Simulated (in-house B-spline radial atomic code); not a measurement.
**Am⁴²⁺: excited configurations**

How much energy does it take to promote electrons of Am⁴²⁺ to other shells? Each configuration is solved by itself and compared with the reference.

The numbers are computed with in-house B-spline radial atomic code version 1 (Dirac-Hartree-Fock, average of configuration, Fermi nucleus, basis-set limit), except any that are marked as measured or tabulated.

## (1) The atom as given

* element: americium (Z = 95)
* charge: +42
* electrons: 53
* configuration: [Kr] 4d10 4f7
* Hamiltonian: Dirac-Coulomb
* nucleus: Fermi, rms radius 5.905 fm

The outer shells:

[Kr] 4d10 4f7
```
[Kr] core
4d [↑↓][↑↓][↑↓][↑↓][↑↓]
4f [↑ ][↑ ][↑ ][↑ ][↑ ][↑ ][↑ ]
```

The boxes draw the filling by Hund's rule, which heavy ions in jj coupling don't follow; these runs average over all states of the configuration.

Settings, as recorded:

```ini
Z = 95
electrons = 53.0
configuration = [Kr] 4d10 4f7
hamiltonian = dirac
method = hf
spin_polarised = False
nucleus = fermi
rms_radius = 5.9048
mass_number = 243
atomic_mass = 243.061379889
speed_of_light = 137.035999084
```

From the earlier run of the reference: total energy -29443.205211 hartree. Levels, eight at most:

```
orbital  occupation  energy (eV)  <r> (bohr)
  3d5/2           6     -5612.99      0.1342
  4s1/2           2     -3198.05      0.2942
  4p1/2           2     -3020.36      0.2907
  4p3/2           4     -2707.94      0.3212
  4d3/2           4     -2426.50      0.3122
  4d5/2           6     -2366.75      0.3210
  4f5/2           3     -2026.74      0.2958
  4f7/2           4     -2009.83      0.2997
```

## (2) Configuration [Kr] 4d10 4f6 5s1

Changes to the settings of step 1:

```diff
@@ -2,3 +2,3 @@
 electrons = 53.0
-configuration = [Kr] 4d10 4f7
+configuration = [Kr] 4d10 4f6 5s1
 hamiltonian = dirac
```

Main fields of the result record, rounded:

```text
{
  "status": "converged",
  "iterations": 8,
  "energy [hartree]": {"total": -29430.5235379, "kinetic": 36846.7490894, "nuclear": -73166.01522, "coulomb": 7307.11741127, "exact_exchange": -418.374818468},
  "breit [hartree]": {"gaunt": 46.59253, "retardation": -4.861718, "frequency_dependence": -1.172029},
  "qed [hartree]": {"self_energy": 38.98978, "uehling": -10.21499, "wichmann_kroll": 0.5638865},
  "total_with_corrections [hartree]": -29360.5880154,
  "orbitals [hartree, bohr; first row names the columns]": [
    ["name", "occ", "eps", "<r>"],
    ["1s1/2", 2.0, -4690.8248, 0.013015],
    ["2s1/2", 2.0, -945.53506, 0.053765],
    ["2p1/2", 2.0, -914.09951, 0.043389],
    ["2p3/2", 4.0, -748.71575, 0.053991],
    ["3s1/2", 2.0, -290.62911, 0.13951],
    ["3p1/2", 2.0, -276.39696, 0.13089],
    ["3p3/2", 4.0, -237.2118, 0.14943],
    ["3d3/2", 4.0, -215.15506, 0.12869],
    ["3d5/2", 6.0, -207.40079, 0.13411],
    ["4s1/2", 2.0, -118.3829, 0.29332],
    ["4p1/2", 2.0, -111.80771, 0.28989],
    ["4p3/2", 4.0, -100.24259, 0.32027],
    ["4d3/2", 4.0, -89.889945, 0.31096],
    ["4d5/2", 6.0, -87.67401, 0.31969],
    ["4f5/2", 2.5714, -75.322745, 0.29397],
    ["4f7/2", 3.4286, -74.692827, 0.29782],
    ["5s1/2", 1.0, -61.34265, 0.5337]
  ],
  "sum_r [bohr^k]": {"-1": 770.3624, "1": 10.81444, "2": 3.331359},
  "energy_minus_base [hartree]": 12.6816731,
  "energy_minus_base_with_corrections [hartree]": 12.7734096
}
```

It took 0.48 s on 1 thread, shared host.

energy_minus_base is the energy less that of the reference run.

## (3) Run with [Kr] 4d10 4f6 6s1

Changes to the settings of step 2:

```diff
@@ -2,3 +2,3 @@
 electrons = 53.0
-configuration = [Kr] 4d10 4f6 5s1
+configuration = [Kr] 4d10 4f6 6s1
 hamiltonian = dirac
```

Main fields:

```text
{
  "status": "converged",
  "iterations": 8,
  "energy [hartree]": {"total": -29407.6732765, "kinetic": 36816.0850435, "nuclear": -73079.3251257, "coulomb": 7273.3687535, "exact_exchange": -417.80194785},
  "breit [hartree]": {"gaunt": 46.55809, "retardation": -4.857439, "frequency_dependence": -1.172739},
  "qed [hartree]": {"self_energy": 38.95809, "uehling": -10.20645, "wichmann_kroll": 0.5634455},
  "total_with_corrections [hartree]": -29337.792236,
  "orbitals [hartree, bohr; first row names the columns]": [
    ["name", "occ", "eps", "<r>"],
    ["1s1/2", 2.0, -4691.621, 0.013015],
    ["2s1/2", 2.0, -946.25628, 0.053764],
    ["2p1/2", 2.0, -914.84408, 0.043387],
    ["2p3/2", 4.0, -749.44737, 0.053989],
    ["3s1/2", 2.0, -291.2831, 0.13951],
    ["3p1/2", 2.0, -277.07045, 0.13088],
    ["3p3/2", 4.0, -237.87456, 0.14941],
    ["3d3/2", 4.0, -215.83233, 0.12866],
    ["3d5/2", 6.0, -208.07487, 0.13408],
    ["4s1/2", 2.0, -118.93155, 0.29318],
    ["4p1/2", 2.0, -112.38638, 0.2897],
    ["4p3/2", 4.0, -100.80127, 0.3199],
    ["4d3/2", 4.0, -90.461585, 0.31058],
    ["4d5/2", 6.0, -88.239849, 0.31927],
    ["4f5/2", 2.5714, -75.908264, 0.29351],
    ["4f7/2", 3.4286, -75.276112, 0.29734],
    ["6s1/2", 1.0, -38.481688, 0.84493]
  ],
  "sum_r [bohr^k]": {"-1": 769.4497, "1": 11.11626, "2": 3.801488},
  "energy_minus_base [hartree]": 35.5319344,
  "energy_minus_base_with_corrections [hartree]": 35.5691889
}
```

It took 0.5 s on 1 thread, shared host.

## (4) Run with [Kr] 4d10 4f6 7p1

Changes to the settings of step 3:

```diff
@@ -2,3 +2,3 @@
 electrons = 53.0
-configuration = [Kr] 4d10 4f6 6s1
+configuration = [Kr] 4d10 4f6 7p1
 hamiltonian = dirac
```

Main fields:

```text
{
  "status": "converged",
  "iterations": 8,
  "energy [hartree]": {"total": -29393.9829024, "kinetic": 36796.6230669, "nuclear": -73024.2456108, "coulomb": 7251.24988973, "exact_exchange": -417.610248214},
  "breit [hartree]": {"gaunt": 46.54776, "retardation": -4.85671, "frequency_dependence": -1.174278},
  "qed [hartree]": {"self_energy": 38.93023, "uehling": -10.19852, "wichmann_kroll": 0.5630413},
  "total_with_corrections [hartree]": -29324.1333737,
  "orbitals [hartree, bohr; first row names the columns]": [
    ["name", "occ", "eps", "<r>"],
    ["1s1/2", 2.0, -4692.1021, 0.013015],
    ["2s1/2", 2.0, -946.70365, 0.053765],
    ["2p1/2", 2.0, -915.30737, 0.043387],
    ["2p3/2", 4.0, -749.90556, 0.053988],
    ["3s1/2", 2.0, -291.7056, 0.13951],
    ["3p1/2", 2.0, -277.50767, 0.13087],
    ["3p3/2", 4.0, -238.30726, 0.1494],
    ["3d3/2", 4.0, -216.26979, 0.12866],
    ["3d5/2", 6.0, -208.51105, 0.13407],
    ["4s1/2", 2.0, -119.3159, 0.29317],
    ["4p1/2", 2.0, -112.78691, 0.28962],
    ["4p3/2", 4.0, -101.1944, 0.31978],
    ["4d3/2", 4.0, -90.857779, 0.31046],
    ["4d5/2", 6.0, -88.633948, 0.31913],
    ["4f5/2", 2.5714, -76.3094, 0.29336],
    ["4f7/2", 3.4286, -75.676356, 0.29718],
    ["7p1/2", 0.33333, -25.599484, 1.2437],
    ["7p3/2", 0.66667, -24.384927, 1.3065]
  ],
  "sum_r [bohr^k]": {"-1": 768.8697, "1": 11.55384, "2": 4.849045},
  "energy_minus_base [hartree]": 49.2223085,
  "energy_minus_base_with_corrections [hartree]": 49.2280512
}
```

Run time: 0.54 s. Hardware: 1 thread, shared host.

## (5) Run with [Kr] 4d10 4f6 7f1

Changes to the settings of step 4:

```diff
@@ -2,3 +2,3 @@
 electrons = 53.0
-configuration = [Kr] 4d10 4f6 7p1
+configuration = [Kr] 4d10 4f6 7f1
 hamiltonian = dirac
```

Main fields:

```text
{
  "status": "converged",
  "iterations": 8,
  "energy [hartree]": {"total": -29390.2505677, "kinetic": 36790.9764328, "nuclear": -73012.4253454, "coulomb": 7248.7768221, "exact_exchange": -417.57847719},
  "breit [hartree]": {"gaunt": 46.52938, "retardation": -4.85414, "frequency_dependence": -1.173285},
  "qed [hartree]": {"self_energy": 38.92732, "uehling": -10.19824, "wichmann_kroll": 0.5630209},
  "total_with_corrections [hartree]": -29320.4185057,
  "orbitals [hartree, bohr; first row names the columns]": [
    ["name", "occ", "eps", "<r>"],
    ["1s1/2", 2.0, -4692.2126, 0.013015],
    ["2s1/2", 2.0, -946.76989, 0.053764],
    ["2p1/2", 2.0, -915.38099, 0.043386],
    ["2p3/2", 4.0, -749.97024, 0.053987],
    ["3s1/2", 2.0, -291.74265, 0.13951],
    ["3p1/2", 2.0, -277.54517, 0.13087],
    ["3p3/2", 4.0, -238.34382, 0.1494],
    ["3d3/2", 4.0, -216.31048, 0.12865],
    ["3d5/2", 6.0, -208.5509, 0.13407],
    ["4s1/2", 2.0, -119.35465, 0.29319],
    ["4p1/2", 2.0, -112.82489, 0.28965],
    ["4p3/2", 4.0, -101.23402, 0.31981],
    ["4d3/2", 4.0, -90.899968, 0.31048],
    ["4d5/2", 6.0, -88.676356, 0.31915],
    ["4f5/2", 2.5714, -76.350871, 0.29336],
    ["4f7/2", 3.4286, -75.718004, 0.29718],
    ["7f5/2", 0.42857, -21.100513, 1.3908],
    ["7f7/2", 0.57143, -21.025406, 1.3964]
  ],
  "sum_r [bohr^k]": {"-1": 768.7453, "1": 11.66262, "2": 5.200428},
  "energy_minus_base [hartree]": 52.9546433,
  "energy_minus_base_with_corrections [hartree]": 52.9429192
}
```

Run time: 0.56 s. Hardware: 1 thread, shared host.

## (6) Configuration [Kr] 4d10 4f6 5f1

Changes to the settings of step 5:

```diff
@@ -2,3 +2,3 @@
 electrons = 53.0
-configuration = [Kr] 4d10 4f6 7f1
+configuration = [Kr] 4d10 4f6 5f1
 hamiltonian = dirac
```

Main fields:

```text
{
  "status": "converged",
  "iterations": 8,
  "energy [hartree]": {"total": -29412.6477099, "kinetic": 36813.0343206, "nuclear": -73105.1272168, "coulomb": 7297.3764959, "exact_exchange": -417.931309604},
  "breit [hartree]": {"gaunt": 46.53627, "retardation": -4.855847, "frequency_dependence": -1.17308},
  "qed [hartree]": {"self_energy": 38.92594, "uehling": -10.198, "wichmann_kroll": 0.5630075},
  "total_with_corrections [hartree]": -29342.8114195,
  "orbitals [hartree, bohr; first row names the columns]": [
    ["name", "occ", "eps", "<r>"],
    ["1s1/2", 2.0, -4691.2317, 0.013015],
    ["2s1/2", 2.0, -945.77518, 0.053763],
    ["2p1/2", 2.0, -914.38942, 0.043386],
    ["2p3/2", 4.0, -748.97539, 0.053987],
    ["3s1/2", 2.0, -290.76084, 0.13952],
    ["3p1/2", 2.0, -276.56133, 0.13089],
    ["3p3/2", 4.0, -237.37011, 0.14942],
    ["3d3/2", 4.0, -215.32877, 0.12868],
    ["3d5/2", 6.0, -207.57118, 0.1341],
    ["4s1/2", 2.0, -118.47901, 0.29338],
    ["4p1/2", 2.0, -111.94765, 0.28986],
    ["4p3/2", 4.0, -100.37909, 0.32012],
    ["4d3/2", 4.0, -90.039357, 0.31086],
    ["4d5/2", 6.0, -87.821763, 0.31958],
    ["4f5/2", 2.5714, -75.480441, 0.29366],
    ["4f7/2", 3.4286, -74.850296, 0.29749],
    ["5f5/2", 0.42857, -43.590236, 0.60347],
    ["5f7/2", 0.57143, -43.365193, 0.60738]
  ],
  "sum_r [bohr^k]": {"-1": 769.7211, "1": 10.88277, "2": 3.42668},
  "energy_minus_base [hartree]": 30.5575011,
  "energy_minus_base_with_corrections [hartree]": 30.5500054
}
```

Run time: 0.51 s. Hardware: 1 thread, shared host.

## (7) The excitation energies

| net move | configuration | energy above the reference (eV) | with Breit, QED, recoil (eV) | largest <r> (bohr) |
| --- | --- | --- | --- | --- |
| 4f → 5s | [Kr] 4d10 4f6 5s1 | 345.09 | 347.58 | 0.534 |
| 4f → 5f | [Kr] 4d10 4f6 5f1 | 831.51 | 831.31 | 0.607 |
| 4f → 6s | [Kr] 4d10 4f6 6s1 | 966.87 | 967.89 | 0.845 |
| 4f → 7p | [Kr] 4d10 4f6 7p1 | 1339.41 | 1339.56 | 1.31 |
| 4f → 7f | [Kr] 4d10 4f6 7f1 | 1440.97 | 1440.65 | 1.40 |

Quantum defects of the promoted electron, δ = n − ζ/√(−2ε) with ζ = 43 and ε its orbital energy in hartree:

| promotion | δ |
| --- | --- |
| 4f → 5s | 1.118 |
| 4f → 5f | 0.388 |
| 4f → 6s | 1.099 |
| 4f → 7p | 0.893 |
| 4f → 7f | 0.374 |

The energies run from 345.09 eV (4f → 5s) to 1440.97 eV (4f → 7f). Of those tabulated, the defect is largest for 5s (1.12) and least for 7f (0.37). Two partly filled shells share a symmetry and can mix in the average, which may lower the energy, for: 4f → 5f; 4f → 7f. These are averages over configurations, without correlation, not spectroscopic levels.
